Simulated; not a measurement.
# C5H8AlFO3: single points with varied inputs, part 2 of 2

Gaussian basis; the settings change from run to run.

**7. r2SCAN0/STO-3G**

Options: density fitting with cc-pVTZ-jkfit, D3(BJ) with three-body dispersion.

Contents of in.yaml:

```yaml
crystal:
  periodic: [false, false, false]
  atoms:
    - {symbol: C, position_ang: [2.022531, -1.262632, -1.317665]}
    - {symbol: C, position_ang: [1.058705, -0.507295, -0.468919]}
    - {symbol: C, position_ang: [-0.237610, -0.253673, -0.917058]}
    - {symbol: C, position_ang: [-1.186149, 0.427129, -0.153773]}
    - {symbol: C, position_ang: [-2.564864, 0.647278, -0.673921]}
    - {symbol: O, position_ang: [-0.956391, 0.893229, 1.010703]}
    - {symbol: Al, position_ang: [0.640197, 0.916333, 1.866990]}
    - {symbol: O, position_ang: [0.583483, 0.254588, 3.425000]}
    - {symbol: F, position_ang: [1.260425, 2.445244, 1.758409]}
    - {symbol: O, position_ang: [1.502529, -0.130547, 0.665700]}
    - {symbol: H, position_ang: [2.888624, -0.626809, -1.518388]}
    - {symbol: H, position_ang: [1.582786, -1.588285, -2.258187]}
    - {symbol: H, position_ang: [2.387012, -2.128659, -0.760112]}
    - {symbol: H, position_ang: [-0.524678, -0.613915, -1.893861]}
    - {symbol: H, position_ang: [-3.284778, 0.233998, 0.036452]}
    - {symbol: H, position_ang: [-2.716325, 0.200355, -1.654399]}
    - {symbol: H, position_ang: [-2.753555, 1.722545, -0.727895]}
    - {symbol: H, position_ang: [0.260356, -0.617483, 3.632826]}
basis:
  gaussian: {orbitals: STO-3G, fitting: {mean_field: cc-pVTZ-jkfit}}
hamiltonian: {xc: {name: r2SCAN0}, dispersion: d3bjatm}
```

On the command line:

```
> dft run in.yaml --threads 4 --pin off --events-out ev --progress --plain --max-ram 66560MiB --backend cpu
```

The log of the run, shortened:

```text
Functional definition: r2SCAN0
  name "r2SCAN0"
  cite "Bursch, Neugebauer, Ehlert & Grimme, J. Chem. Phys. 156, 134105 (2022) doi:10.1063/5.0086040"
  cite "Furness, Kaplan, Ning, Perdew & Sun, J. Phys. Chem. Lett. 11, 8208 (2020) doi:10.1021/acs.jpclett.0c02405"
  cite "Furness, Kaplan, Ning, Perdew & Sun, J. Phys. Chem. Lett. 11, 9248 (2020) doi:10.1021/acs.jpclett.0c03077"
  parent r2scan
[...]
1072 factors; integrals over basis functions are off by at most 8.1e-4 eV
[...]
mean field -20499.64233616 eV, -753.3479606971 hartree, gradient 1.3e-5 eV, S^2 0.000000; 0 other end points of the search recorded, 0 dependent functions left out
reference -20499.64234273 eV, -753.3479609388 hartree; 42, 42 occupied and 20, 20 virtual orbitals, 1072 factors
Total energy: -20499.79784526 eV, -753.3536755511 hartree
```

Wall time 1.7 s (4 threads of AMD EPYC 7R13, shared host); peak memory 0.26 GiB.

**8. revPBE0/pcseg-2**

Set apart from the defaults: multiplicity 3, atoms shaken by 0.15 Å, D3(BJ) with three-body dispersion.

Contents of in.yaml:

```yaml
crystal:
  periodic: [false, false, false]
  atoms:
    - {symbol: C, position_ang: [1.964665, -1.374869, -1.173942]}
    - {symbol: C, position_ang: [1.167595, -0.320686, -0.742255]}
    - {symbol: C, position_ang: [-0.383850, -0.344932, -0.675926]}
    - {symbol: C, position_ang: [-0.850749, 0.327868, 0.069046]}
    - {symbol: C, position_ang: [-2.462934, 0.991188, -0.567258]}
    - {symbol: O, position_ang: [-1.242783, 0.567929, 1.122338]}
    - {symbol: Al, position_ang: [0.733372, 0.902940, 2.042852]}
    - {symbol: O, position_ang: [0.535641, 0.296460, 3.465832]}
    - {symbol: F, position_ang: [0.996079, 2.370518, 1.703794]}
    - {symbol: O, position_ang: [1.871265, -0.128190, 0.690339]}
    - {symbol: H, position_ang: [2.801609, -0.568635, -1.687479]}
    - {symbol: H, position_ang: [1.581572, -1.672746, -2.307360]}
    - {symbol: H, position_ang: [2.404388, -1.939568, -1.103287]}
    - {symbol: H, position_ang: [-0.431033, -0.573298, -1.868999]}
    - {symbol: H, position_ang: [-3.412051, 0.007882, 0.085500]}
    - {symbol: H, position_ang: [-2.682963, 0.151890, -1.763129]}
    - {symbol: H, position_ang: [-2.653441, 1.681321, -0.501771]}
    - {symbol: H, position_ang: [0.030645, -0.804094, 3.676739]}
basis:
  gaussian: {orbitals: pcseg-2}
magnetization: {spin_polarized: true, initial_magnetization: 2}
hamiltonian: {xc: {name: revPBE0}, dispersion: d3bjatm}
```

On the command line:

```
> dft run in.yaml --threads 4 --pin off --events-out ev --progress --plain --max-ram 66560MiB --backend cuda --devices 0, --max-vram 37GiB
```

The log of the run, shortened:

```text
Functional definition: revPBE0
  name "revPBE0"
  cite "Zhang & Yang, Phys. Rev. Lett. 80, 890 (1998) doi:10.1103/PhysRevLett.80.890"
  cite "Adamo & Barone, J. Chem. Phys. 110, 6158 (1999) doi:10.1063/1.478522"
  cite "Perdew, Burke & Ernzerhof, Phys. Rev. Lett. 77, 3865 (1996) doi:10.1103/PhysRevLett.77.3865"
[...]
2107 factors; their error is unknown
[...]
mean field -20745.34764017 eV, -762.3774640745 hartree, gradient 3.0e-5 eV, S^2 2.019871; 0 other end points of the search recorded, 0 dependent functions left out
reference -20745.34771333 eV, -762.3774667630 hartree; 43, 41 occupied and 373, 375 virtual orbitals, 2107 factors
Total energy: -20746.35998475 eV, -762.4146670515 hartree
```

Run time: 10 s. Hardware: 1 × H100 (card shared with other runs) with 4 threads of AMD EPYC 7R13, shared host; peak host memory 1 GiB.

⟨S²⟩ 2.020.

**9. r2SCAN0/6-31G***

This run has multiplicity 3, atoms shaken by 0.03 Å, high accuracy.

Contents of in.yaml:

```yaml
crystal:
  periodic: [false, false, false]
  atoms:
    - {symbol: C, position_ang: [1.984914, -1.319375, -1.327914]}
    - {symbol: C, position_ang: [1.018964, -0.475948, -0.529428]}
    - {symbol: C, position_ang: [-0.245259, -0.206156, -0.966172]}
    - {symbol: C, position_ang: [-1.135641, 0.434597, -0.162124]}
    - {symbol: C, position_ang: [-2.542584, 0.673943, -0.723763]}
    - {symbol: O, position_ang: [-0.930232, 0.912913, 1.026887]}
    - {symbol: Al, position_ang: [0.651704, 0.906888, 1.832454]}
    - {symbol: O, position_ang: [0.595651, 0.250706, 3.362716]}
    - {symbol: F, position_ang: [1.207524, 2.446963, 1.763962]}
    - {symbol: O, position_ang: [1.484394, -0.159405, 0.609822]}
    - {symbol: H, position_ang: [2.897456, -0.623380, -1.526666]}
    - {symbol: H, position_ang: [1.560425, -1.578521, -2.224290]}
    - {symbol: H, position_ang: [2.352091, -2.063724, -0.729788]}
    - {symbol: H, position_ang: [-0.553975, -0.642445, -1.847120]}
    - {symbol: H, position_ang: [-3.293643, 0.143692, 0.054913]}
    - {symbol: H, position_ang: [-2.732227, 0.174056, -1.642838]}
    - {symbol: H, position_ang: [-2.732073, 1.756912, -0.707075]}
    - {symbol: H, position_ang: [0.214647, -0.645823, 3.613978]}
basis:
  gaussian: {orbitals: "6-31G*"}
magnetization: {spin_polarized: true, initial_magnetization: 2}
hamiltonian: {xc: {name: r2SCAN0}}
accuracy: high
```

On the command line:

```
> dft run in.yaml --threads 4 --pin off --events-out ev --progress --plain --max-ram 66560MiB --backend cpu
```

The log of the run, shortened:

```text
Functional definition: r2SCAN0
  name "r2SCAN0"
  cite "Bursch, Neugebauer, Ehlert & Grimme, J. Chem. Phys. 156, 134105 (2022) doi:10.1063/5.0086040"
  cite "Furness, Kaplan, Ning, Perdew & Sun, J. Phys. Chem. Lett. 11, 8208 (2020) doi:10.1021/acs.jpclett.0c02405"
  cite "Furness, Kaplan, Ning, Perdew & Sun, J. Phys. Chem. Lett. 11, 9248 (2020) doi:10.1021/acs.jpclett.0c03077"
  parent r2scan
[...]
3957 factors; integrals over basis functions are off by at most 3.2e-8 eV
[...]
mean field -20762.18925609 eV, -762.9963820441 hartree, gradient 6.1e-8 eV, S^2 2.009474; 2 other end points of the search recorded, 0 dependent functions left out
reference -20762.18926004 eV, -762.9963821892 hartree; 43, 41 occupied and 127, 129 virtual orbitals, 3957 factors
Total energy: -20762.18926004 eV, -762.9963821892 hartree
```

Run time: 33 s. Hardware: 4 threads of AMD EPYC 7R13, shared host; peak memory 1.9 GiB.

⟨S²⟩ 2.009.

**10. wPBEh/6-31G***

Contents of in.yaml:

```yaml
crystal:
  periodic: [false, false, false]
  atoms:
    - {symbol: C, position_ang: [2.022531, -1.262632, -1.317665]}
    - {symbol: C, position_ang: [1.058705, -0.507295, -0.468919]}
    - {symbol: C, position_ang: [-0.237610, -0.253673, -0.917058]}
    - {symbol: C, position_ang: [-1.186149, 0.427129, -0.153773]}
    - {symbol: C, position_ang: [-2.564864, 0.647278, -0.673921]}
    - {symbol: O, position_ang: [-0.956391, 0.893229, 1.010703]}
    - {symbol: Al, position_ang: [0.640197, 0.916333, 1.866990]}
    - {symbol: O, position_ang: [0.583483, 0.254588, 3.425000]}
    - {symbol: F, position_ang: [1.260425, 2.445244, 1.758409]}
    - {symbol: O, position_ang: [1.502529, -0.130547, 0.665700]}
    - {symbol: H, position_ang: [2.888624, -0.626809, -1.518388]}
    - {symbol: H, position_ang: [1.582786, -1.588285, -2.258187]}
    - {symbol: H, position_ang: [2.387012, -2.128659, -0.760112]}
    - {symbol: H, position_ang: [-0.524678, -0.613915, -1.893861]}
    - {symbol: H, position_ang: [-3.284778, 0.233998, 0.036452]}
    - {symbol: H, position_ang: [-2.716325, 0.200355, -1.654399]}
    - {symbol: H, position_ang: [-2.753555, 1.722545, -0.727895]}
    - {symbol: H, position_ang: [0.260356, -0.617483, 3.632826]}
basis:
  gaussian: {orbitals: "6-31G*"}
hamiltonian: {xc: {name: wPBEh}}
```

Same command.

The log of the run, shortened:

```text
Functional definition: wPBEh
  name "wPBEh"
  cite "Heyd, Scuseria & Ernzerhof, J. Chem. Phys. 118, 8207 (2003) doi:10.1063/1.1564060"
  cite "Krukau, Vydrov, Izmaylov & Scuseria, J. Chem. Phys. 125, 224106 (2006) doi:10.1063/1.2404663"
  cite "Heyd & Scuseria, J. Chem. Phys. 120, 7274 (2004) doi:10.1063/1.1668634"
  cite "Ernzerhof & Perdew, J. Chem. Phys. 109, 3313 (1998) doi:10.1063/1.476928"
  cite "Perdew, Burke & Ernzerhof, Phys. Rev. Lett. 77, 3865 (1996) doi:10.1103/PhysRevLett.77.3865"
  parent pbe
[...]
1973 factors; their error is unknown
170 factors; integrals over basis functions are off by at most 2.2e-7 eV
[...]
mean field -20759.41606317 eV, -762.8944690840 hartree, gradient 1.4e-5 eV, S^2 0.000000; 0 other end points of the search recorded, 0 dependent functions left out
reference -20759.41611280 eV, -762.8944709079 hartree; 42, 42 occupied and 128, 128 virtual orbitals, 1973 factors
Total energy: -20759.41611280 eV, -762.8944709079 hartree
```

Run time: 3 s. Hardware: 4 threads of AMD EPYC 7R13, shared host; peak memory 0.56 GiB.

**11. All runs side by side**

```tsv
level	charge	multiplicity	geometry	functions	energy (eV)	time
r2SCAN0/aug-cc-pVDZ	-1	2	shaken	306	-20768.538	39 s
MP2/6-31G*	0	1	shaken	170	-20716.764	1.8 s
PBE/def2-SVP	0	1	relaxed, point charge	184	-20744.869	2.4 s
revPBE/def2-mTZVP	0	1	relaxed	232	-20776.991	2.6 s
B97/pcseg-2	-1	2	relaxed	416	-20777.874	12 s
r2SCAN0/STO-3G	0	1	relaxed	62	-20499.798	1.7 s
revPBE0/pcseg-2	0	3	shaken	416	-20746.360	10 s
r2SCAN0/6-31G*	0	3	shaken	170	-20762.189	33 s
wPBEh/6-31G*	0	1	relaxed	170	-20759.416	3 s
```

**12. Outcome**

What follows sums up all 2 parts.

| quantity | value |
| --- | --- |
| runs | 9 |
| quickest | r2SCAN0/STO-3G, 1.7 s |
| slowest | r2SCAN0/aug-cc-pVDZ, 39 s |
| spread of total energies, same state and geometry | 277.2 eV |

**Reading.** Run time spans a factor of 23, from r2SCAN0/STO-3G to r2SCAN0/aug-cc-pVDZ. The jobs differ in tasks and options as well as level. The totals spread over 277 eV; they can't be compared across methods or bases.
